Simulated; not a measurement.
# BN: a line through an energy map, part 2 of 2

Aim: follow the energy of BN (P6_3mc, No. 186; 4 atoms in the cell) along one coordinate, shift of B1 along [0 0 1], with the other held at c/a of the conventional cell at fixed volume = 1.572.

DFT LDA, scalar-relativistic, plane waves, PAW. Earlier steps stand in the parts before.

## Step 7: Point (0.000 Å, 1.572)

Contents of input.yaml:

```yaml
crystal:
  lattice:
    - [2.5668493687, 0.0, 0.0]
    - [-1.2834246844, 2.222956761, 0.0]
    - [0.0, 0.0, 4.0348305227]
  atoms:
    - { symbol: B, position: [0.6666666667, 0.3333333333, 0.999708731] }
    - { symbol: B, position: [0.3333333333, 0.6666666667, 0.499708731] }
    - { symbol: "N", position: [0.6666666667, 0.3333333333, 0.625291269] }
    - { symbol: "N", position: [0.3333333333, 0.6666666667, 0.125291269] }
basis:
  ecutwfc: 520.0
kpoints:
  mp_grid: { grid: [12, 12, 6] }
hamiltonian:
  xc: lda
  pseudopotentials: { kind: paw }
scf:
  occupations: { method: gaussian, width: 0.05 }
output:
  forces: true
  stress: true
  eigenvalues: true
```

Command:

```
$ dft run input.yaml --threads 1 --pin off --max-ram 2048MiB --backend cpu --events-out ev --progress --plain --runs-dir out
```

Standard output (excerpt; [...] marks lines left out):

```text
[...]
SCF converged after 6 iterations
Free energy (F): -1052.750938 eV
[...]
E sigma→0 (E₀):  -1052.750938 eV
Fermi energy:    14.037246 eV
[...]
--- Forces (eV/Å), atoms counted from 1 ---
  atom   1  B     -0.00000000    -0.00000000     0.24351803
  atom   2  B      0.00000000     0.00000000     0.24351803
  atom   3  N      0.00000000     0.00000000    -0.24351352
  atom   4  N      0.00000000    -0.00000000    -0.24351352
[...]
--- Stress (GPa, compression-positive) ---
      -16.426730       0.000000      -0.000000
       -0.000000     -16.426730       0.000000
       -0.000000       0.000000      37.829112
  P = ⅓ Tr σ = 1.6586 GPa (16.586 kbar)
--- Band table (eV; the first three rows and the last of 76) ---
  k-point 0: bands = ["-9.0552", "-4.2576", "0.4610", "8.8880", "8.8880", "11.2879", "11.4849", "11.4849", "19.3544", "19.3544", "20.3769", "21.4323"]
[...]
```

It took 4.6 s on 1 thread of Arm Neoverse N1, shared host; peak memory 0.3 GiB.

That is 33 meV/atom from the zero.

## Step 8: Point (0.037 Å, 1.572)

Edit input.yaml of step 7 so:

```diff
@@ -6,4 +6,4 @@
   atoms:
-    - { symbol: B, position: [0.6666666667, 0.3333333333, 0.999708731] }
-    - { symbol: B, position: [0.3333333333, 0.6666666667, 0.499708731] }
+    - { symbol: B, position: [0.6666666667, 0.3333333333, 1.0086903043] }
+    - { symbol: B, position: [0.3333333333, 0.6666666667, 0.5086903043] }
     - { symbol: "N", position: [0.6666666667, 0.3333333333, 0.625291269] }
```

Command:

```
$ dft run input.yaml --threads 1 --pin off --max-ram 2048MiB --backend cpu --events-out ev --progress --plain --runs-dir out
```

Standard output (excerpt; [...] marks lines left out):

```text
[...]
SCF converged after 6 iterations
Free energy (F): -1052.731572 eV
[...]
E sigma→0 (E₀):  -1052.731572 eV
Fermi energy:    14.338241 eV
[...]
--- Forces (eV/Å), atoms counted from 1 ---
  atom   1  B     -0.00000000    -0.00000000    -0.74919959
  atom   2  B      0.00000000     0.00000000    -0.74919959
  atom   3  N      0.00000000     0.00000000     0.74920482
  atom   4  N     -0.00000000    -0.00000000     0.74920482
[...]
--- Stress (GPa, compression-positive) ---
      -15.515825       0.000000      -0.000000
        0.000000     -15.515825       0.000000
       -0.000000       0.000000      34.013748
  P = ⅓ Tr σ = 0.9940 GPa (9.940 kbar)
--- Band table (eV; the first three rows and the last of 76) ---
  k-point 0: bands = ["-9.0498", "-4.2067", "0.5247", "8.8268", "8.8268", "11.3226", "11.3226", "11.6881", "19.4415", "19.4415", "20.3533", "21.1664"]
[...]
```

Wall time 4.6 s (1 thread of Arm Neoverse N1, shared host); peak memory 0.3 GiB.

On the map this point reads 38 meV/atom.

## Step 9: Grid point (0.075 Å, 1.572)

Edit input.yaml of step 8 so:

```diff
@@ -6,4 +6,4 @@
   atoms:
-    - { symbol: B, position: [0.6666666667, 0.3333333333, 1.0086903043] }
-    - { symbol: B, position: [0.3333333333, 0.6666666667, 0.5086903043] }
+    - { symbol: B, position: [0.6666666667, 0.3333333333, 1.0176718777] }
+    - { symbol: B, position: [0.3333333333, 0.6666666667, 0.5176718777] }
     - { symbol: "N", position: [0.6666666667, 0.3333333333, 0.625291269] }
```

Command:

```
$ dft run input.yaml --threads 1 --pin off --max-ram 2048MiB --backend cpu --events-out ev --progress --plain --runs-dir out
```

Standard output (excerpt; [...] marks lines left out):

```text
Warning: RAYON_NUM_THREADS=1 ignored (pool sized by the plan → 1); use --threads N
[...]
[... 4 set-up lines as earlier in the session ...]
[...]
Crystal: 4 atoms, lattice volume = 23.023 Å³
Basis set: ecut = 520 eV, 615 PW (Γ)
Bands: 12, of which v1, the nominal top of the filled ones, is band 8 counted from 1 (7 counted from 0)
[... 2 set-up lines as earlier in the session ...]
k-points: 76 of 864 (time reversal used)
[...]
SCF iter   1: F=—  HF=-1052.650911 eV  |F-HF|=—  |Δ(HF+E_count)|=         —  Δρ=9.21e-3  dr2=1.40e-2  ethr=1.77e-3  ⟨swp⟩=5.8  Hψ=5036  notcnv=0
[...]
SCF iter   6: F=-1052.646453 eV  HF=-1052.646453 eV  |F-HF|=2.71e-11  |Δ(HF+E_count)|=  6.90e-10  Δρ=2.49e-6  dr2=3.46e-10  ethr=3.04e-10  ⟨swp⟩=2.1  Hψ=3227  notcnv=0
[...]
SCF converged after 6 iterations
Free energy (F): -1052.646453 eV
[...]
E sigma→0 (E₀):  -1052.646453 eV
Fermi energy:    14.717149 eV
[...]
--- Forces (eV/Å), atoms counted from 1 ---
  atom   1  B      0.00000000    -0.00000000    -1.57150671
  atom   2  B      0.00000000     0.00000000    -1.57150671
  atom   3  N     -0.00000000     0.00000000     1.57151349
  atom   4  N     -0.00000000    -0.00000000     1.57151349
[...]
--- Stress (GPa, compression-positive) ---
      -14.373313      -0.000000      -0.000000
        0.000000     -14.373313       0.000000
       -0.000000       0.000000      32.190113
  P = ⅓ Tr σ = 1.1478 GPa (11.478 kbar)
--- Band table (eV; the first three rows and the last of 76) ---
  k-point 0: bands = ["-9.0464", "-4.1652", "0.5873", "8.7603", "8.7603", "11.1603", "11.1603", "12.0581", "19.5241", "19.5241", "20.3384", "20.9025"]
[...]
```

Run time: 4.6 s. Hardware: 1 thread of Arm Neoverse N1, shared host; peak memory 0.29 GiB.

That is 59 meV/atom from the zero.

## Step 10: The same system, input altered

Edit input.yaml of step 9 so:

```diff
@@ -6,3 +6,3 @@
   atoms:
-    - { symbol: B, position: [0.6666666667, 0.3333333333, 1.0176718777] }
+    - { symbol: B, position: [0.6666666667, 0.3333333333, 1.0176718777], spin: 2.0 }
     - { symbol: B, position: [0.3333333333, 0.6666666667, 0.5176718777] }
@@ -19,5 +19,6 @@
   occupations: { method: gaussian, width: 0.05 }
+  max_iter: 100
 output:
   forces: true
+  eigenvalues: true
   stress: true
-  eigenvalues: true
```

Command:

```
$ dft run input.yaml --threads 1 --pin off --max-ram 2048MiB --backend cpu --events-out ev --progress --plain --runs-dir out
```

Standard output:

```text
Error: inconsistent input (magnetization.spin_polarized): false but per-atom `spin:`, `per_species`, `initial_magnetization`, `magnetic_field`, or `spin_locking` is set
```

Run time: 0.04 s. Hardware: 1 thread of Arm Neoverse N1, shared host; peak memory 0.03 GiB.

## Step 11: Why it ended so

The run ended at the input check. Its message: «inconsistent input (magnetization.spin_polarized): false but per-atom `spin:`, `per_species`, `initial_magnetization`, `magnetic_field`, or `spin_locking` is set»

The atoms carry spins in the input while the run has one spin channel.

The cure: make the spin settings agree.

## Step 12: Point (0.113 Å, 1.572)

Edit input.yaml of step 9 so:

```diff
@@ -6,4 +6,4 @@
   atoms:
-    - { symbol: B, position: [0.6666666667, 0.3333333333, 1.0176718777] }
-    - { symbol: B, position: [0.3333333333, 0.6666666667, 0.5176718777] }
+    - { symbol: B, position: [0.6666666667, 0.3333333333, 1.026653451] }
+    - { symbol: B, position: [0.3333333333, 0.6666666667, 0.526653451] }
     - { symbol: "N", position: [0.6666666667, 0.3333333333, 0.625291269] }
```

Command:

```
$ dft run input.yaml --threads 1 --pin off --max-ram 2048MiB --backend cpu --events-out ev --progress --plain --runs-dir out
```

Standard output (excerpt; [...] marks lines left out):

```text
[...]
SCF converged after 6 iterations
Free energy (F): -1052.507802 eV
[...]
E sigma→0 (E₀):  -1052.507802 eV
Fermi energy:    14.994159 eV
[...]
--- Forces (eV/Å), atoms counted from 1 ---
  atom   1  B      0.00000000    -0.00000000    -2.22692823
  atom   2  B      0.00000000     0.00000000    -2.22692823
  atom   3  N     -0.00000000     0.00000000     2.22693715
  atom   4  N     -0.00000000    -0.00000000     2.22693715
[...]
--- Stress (GPa, compression-positive) ---
      -13.104268       0.000000      -0.000000
        0.000000     -13.104268       0.000000
       -0.000000       0.000000      32.130328
  P = ⅓ Tr σ = 1.9739 GPa (19.739 kbar)
--- Band table (eV; the first three rows and the last of 76) ---
  k-point 0: bands = ["-9.0444", "-4.1310", "0.6469", "8.6910", "8.6910", "11.0014", "11.0014", "12.3909", "19.6006", "19.6006", "20.3315", "20.6814"]
[...]
```

Run time: 4.4 s. Hardware: 1 thread of Arm Neoverse N1, shared host; peak memory 0.3 GiB.

That is 94 meV/atom from the zero.

## Step 13: The run at (0.150 Å, 1.572)

Edit input.yaml of step 12 so:

```diff
@@ -6,4 +6,4 @@
   atoms:
-    - { symbol: B, position: [0.6666666667, 0.3333333333, 1.026653451] }
-    - { symbol: B, position: [0.3333333333, 0.6666666667, 0.526653451] }
+    - { symbol: B, position: [0.6666666667, 0.3333333333, 1.0356350243] }
+    - { symbol: B, position: [0.3333333333, 0.6666666667, 0.5356350243] }
     - { symbol: "N", position: [0.6666666667, 0.3333333333, 0.625291269] }
```

Command:

```
$ dft run input.yaml --threads 1 --pin off --max-ram 2048MiB --backend cpu --events-out ev --progress --plain --runs-dir out
```

Standard output (excerpt; [...] marks lines left out):

```text
Warning: RAYON_NUM_THREADS=1 ignored (pool sized by the plan → 1); use --threads N
[...]
[... 4 set-up lines as earlier in the session ...]
[...]
Crystal: 4 atoms, lattice volume = 23.023 Å³
Basis set: ecut = 520 eV, 615 PW (Γ)
Bands: 12, of which v1, the nominal top of the filled ones, is band 8 counted from 1 (7 counted from 0)
[... 2 set-up lines as earlier in the session ...]
k-points: 76 of 864 (time reversal used)
[...]
SCF iter   1: F=—  HF=-1052.330788 eV  |F-HF|=—  |Δ(HF+E_count)|=         —  Δρ=8.28e-3  dr2=1.02e-2  ethr=1.77e-3  ⟨swp⟩=5.7  Hψ=5027  notcnv=0
[...]
SCF iter   6: F=-1052.327589 eV  HF=-1052.327589 eV  |F-HF|=4.85e-9  |Δ(HF+E_count)|=   3.33e-7  Δρ=1.45e-5  dr2=1.43e-8  ethr=6.25e-10  ⟨swp⟩=2.9  Hψ=3602  notcnv=0
[...]
SCF converged after 6 iterations
Free energy (F): -1052.327589 eV
[...]
E sigma→0 (E₀):  -1052.327589 eV
Fermi energy:    15.129275 eV
[...]
--- Forces (eV/Å), atoms counted from 1 ---
  atom   1  B      0.00000000    -0.00000000    -2.71902438
  atom   2  B      0.00000000     0.00000000    -2.71902438
  atom   3  N     -0.00000000     0.00000000     2.71904437
  atom   4  N     -0.00000000    -0.00000000     2.71904437
[...]
--- Stress (GPa, compression-positive) ---
      -11.813099       0.000000      -0.000000
        0.000000     -11.813099       0.000000
       -0.000000       0.000000      33.629924
  P = ⅓ Tr σ = 3.3346 GPa (33.346 kbar)
--- Band table (eV; the first three rows and the last of 76) ---
  k-point 0: bands = ["-9.0431", "-4.1022", "0.7022", "8.6210", "8.6210", "10.8492", "10.8492", "12.6805", "19.6698", "19.6698", "20.3318", "20.5221"]
[...]
```

Wall time 4.7 s (1 thread of Arm Neoverse N1, shared host); peak memory 0.3 GiB.

That is 139 meV/atom from the zero.

## Step 14: Results

The summary covers parts 1 to 2.

```
shift of B1 along [0 0 1], its symmetry partners moved as symmetry demands (measured in the relaxed cell) (Å)  step  energy (meV/atom)  slope (meV/atom per Å)  pressure (GPa)  band gap on the k-mesh (eV)  largest force on an atom (eV/Å)
                                                                                                       −0.150     3                242                   −2917            15.8                         2.90                             6.04
                                                                                                       −0.113     4                149                   −2076            10.2                         3.43                             4.30
                                                                                                       −0.075     5                 85                   −1333             6.1                         3.98                             2.76
                                                                                                       −0.037     6                 48                    −682             3.3                         4.54                             1.41
                                                                                                        0.000     7                 33                    −118             1.7                         5.11                             0.24
                                                                                                        0.037     8                 38                     362             1.0                         5.30                             0.75
                                                                                                        0.075     9                 59                     759             1.1                         5.32                             1.57
                                                                                                        0.113    12                 94                    1076             2.0                         5.21                             2.23
                                                                                                        0.150    13                139                    1314             3.3                         4.90                             2.72
```

Energies count from the relaxed crystal. Slopes come from the forces (and the stress, where the cell changes), not from differences of energies.

```csv
run,outcome
"step 10, run with starting moments (against step 9)",refused
```

**Reading.** Along the line the energy is lowest at 0.000 Å, 33 meV/atom from the zero. A fit to energies and slopes at the lowest point and its two neighbours puts the minimum at 0.0086 Å, with a curvature of about 13000 meV/atom per Å². The highest point computed, at −0.150 Å, lies 209 meV/atom above the lowest. This is one cut through a surface in two coordinates; the map's lowest point lies off it.

These are semilocal Kohn-Sham gaps, which aren't the measured quantity. Such gaps usually fall short of the measured ones.
